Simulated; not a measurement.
# TiO2: magnetic states, part 3 of 3

This session on TiO2 sets out to find which magnetic order is lowest.

DFT LDA, scalar-relativistic, plane waves, PAW for the base; runs at other levels say so in their headings and inputs. The steps go on from the part before. Steps at another level of theory say so in their titles or inputs.

## 7. Magnetic start with U = 4 eV: no spin polarisation

The input, input.yaml:

```yaml
crystal:
  lattice:
    - [2.706034, -2.706655, 0.0]
    - [2.706034, 2.706655, 0.0]
    - [-2.633531, 0.0, 4.796637]
  atoms:
    - { symbol: Ti, position: [0.13411, 0.86589, 0.25] }
    - { symbol: Ti, position: [0.86589, 0.13411, 0.75] }
    - { symbol: O, position: [0.331221, 0.088755, 0.667149] }
    - { symbol: O, position: [0.668779, 0.911245, 0.332851] }
    - { symbol: O, position: [0.911245, 0.668779, 0.832851] }
    - { symbol: O, position: [0.088755, 0.331221, 0.167149] }
basis:
  ecutwfc: 420
kpoints:
  mp_grid: { grid: [8, 8, 6] }
hamiltonian:
  xc: lda
  hubbard: { sites: [{ species: Ti, l: d, u_eff: 4.0 }] }
scf:
  occupations: { method: gaussian, width: 0.05 }
output:
  forces: true
  stress: true
  eigenvalues: true
```

The run is started by

```sh
$ dft run input.yaml --threads 1 --pin off --max-ram 2560MiB --backend cpu --events-out ev --progress --plain --runs-dir out
```

What it wrote, shortened:

```text
Warning: RAYON_NUM_THREADS=1 ignored (pool sized by the plan → 1); use --threads N
Ti: projections on atomic orbitals take those of the free atom [Ne] 3s2 3p6 3d2 4s2, of charge +0.00 (hamiltonian.pseudopotentials.projection_atoms); the dataset's partial waves leave at most 4.1e-7 of an orbital's norm unspanned inside its sphere
[...]
  atom   3  O     -0.01394711    -0.02643457    -0.38048182
  atom   4  O      0.01394711     0.02643457     0.38048182
  atom   5  O      0.01394711    -0.02643457     0.38048182
  atom   6  O     -0.01394711     0.02643457    -0.38048182
[...]
--- Stress (GPa, compression-positive) ---
       -9.732569       0.000000      -0.150728
        0.000000      -9.793925       0.000000
       -0.150728       0.000000     -10.021987
  P = ⅓ Tr σ = -9.8495 GPa (-98.495 kbar)
--- Band table (eV; the first three rows and the last of 114) ---
[...]
Occupation matrices written to <dir>
```

Wall time 43 s (1 thread of Intel Xeon at 2.50GHz (Skylake/Cascade Lake), shared host); peak memory 0.65 GiB.

This run gives -1187.2561 eV/atom at zero smearing, pressure -9.85 GPa, largest force 0.382 eV/Å and a gap of 2.45 eV on the mesh.

## 8. Magnetic start with U = 4 eV: large parallel starting moments

input.yaml, as its differences from that of step 7:

```diff
@@ -6,4 +6,4 @@
   atoms:
-    - { symbol: Ti, position: [0.13411, 0.86589, 0.25] }
-    - { symbol: Ti, position: [0.86589, 0.13411, 0.75] }
+    - { symbol: Ti, position: [0.13411, 0.86589, 0.25], spin: 2.5 }
+    - { symbol: Ti, position: [0.86589, 0.13411, 0.75], spin: 2.5 }
     - { symbol: O, position: [0.331221, 0.088755, 0.667149] }
@@ -25 +25,4 @@
   eigenvalues: true
+  populations: true
+magnetization:
+  spin_polarized: true
```

The run is started by

```sh
$ dft run input.yaml --threads 1 --pin off --max-ram 2560MiB --backend cpu --events-out ev --progress --plain --runs-dir out
```

What it wrote, shortened:

```text
Warning: where an SCF of this run starts from atoms to list the orders of its open shells, Ti (sites 0, 1, from 0) starts with 2.00 μB on its 3d shell, in the place of the 2.50 μB that the deck gives it: its open shells can hold no more by Hund's first rule. To start from spheres of the [...]
Warning: RAYON_NUM_THREADS=1 ignored (pool sized by the plan → 1); use --threads N
Ti: projections on atomic orbitals take those of the free atom [Ne] 3s2 3p6 3d2 4s2, of charge +0.00 (hamiltonian.pseudopotentials.projection_atoms); the dataset's partial waves leave at most 4.1e-7 of an orbital's norm unspanned inside its sphere
[...]
WARN: the starting moments were not kept: the SCF closed with an absolute magnetisation of 1.6e-6 μB, where they sum to 5 μB in size (2 sites). That is at most 0.1 of that sum. Measured as dr2_m measures the in/out step, that magnetisation stands 3.0e-13 eV from none, at or under the [...]
  atom   4  O      0.01394380     0.02643790     0.38047577
  atom   5  O      0.01394380    -0.02643790     0.38047577
  atom   6  O     -0.01394380     0.02643790    -0.38047577
[...]
--- Stress (GPa, compression-positive) ---
       -9.732534       0.000000      -0.150747
        0.000000      -9.793886       0.000000
       -0.150747       0.000000     -10.021858
  P = ⅓ Tr σ = -9.8494 GPa (-98.494 kbar)
--- Band table (eV; the first three rows and the last of 228) ---
[...]
Occupation matrices written to <dir>
--- Löwdin populations: 6 sites ---
  site symbol       q [e]    m [muB]
     0     Ti     10.5271    -0.0000
     1     Ti     10.5271    -0.0000
     2      O      6.6874     0.0000
     3      O      6.6874     0.0000
     4      O      6.6874     0.0000
     5      O      6.6874     0.0000
  spilling = 0.004086 (of n_electrons = 48.000000)
```

Wall time 3.8 min (1 thread of Intel Xeon at 2.50GHz (Skylake/Cascade Lake), shared host); peak memory 1 GiB.

This run gives -1187.2561 eV/atom at zero smearing, pressure -9.85 GPa, largest force 0.382 eV/Å and a gap of 2.45 eV on the mesh. The moments have vanished. The log warns that the starting moments were lost.

## 9. Which state is lowest with U = 4 eV

All runs keep the base geometry. Energies are extrapolated to zero smearing. Site moments are spin moments in atom-centred spheres that scale with the neighbour distance.

```tsv
start	ends	energy above the lowest (meV/atom)	site moments (μB)	gap on the mesh (eV)	pressure (GPa)	CPU time
no spin	non-magnetic (imposed)	0.00	none	2.45	-9.8	43 s
large parallel starting moments	non-magnetic	0.00	none over 0.05	2.45	-9.8	3.8 min
```

## 10. Results

What follows sums up all 3 parts.

| quantity | value |
| --- | --- |
| magnetic state | non-magnetic from all starts in the table |
| large parallel starting moments with U = 1 eV | pressure -12.2 GPa, gap on the mesh 2.08 eV, moments lost |
| magnetic state with U = 4 eV | non-magnetic from all starts in the table |

No start in the table keeps a moment. No start in the table with U = 4 eV keeps a moment. The listed cell is far from this method's equilibrium (-12.9 GPa, forces up to 0.35 eV/Å), so its values are not those of the relaxed crystal.
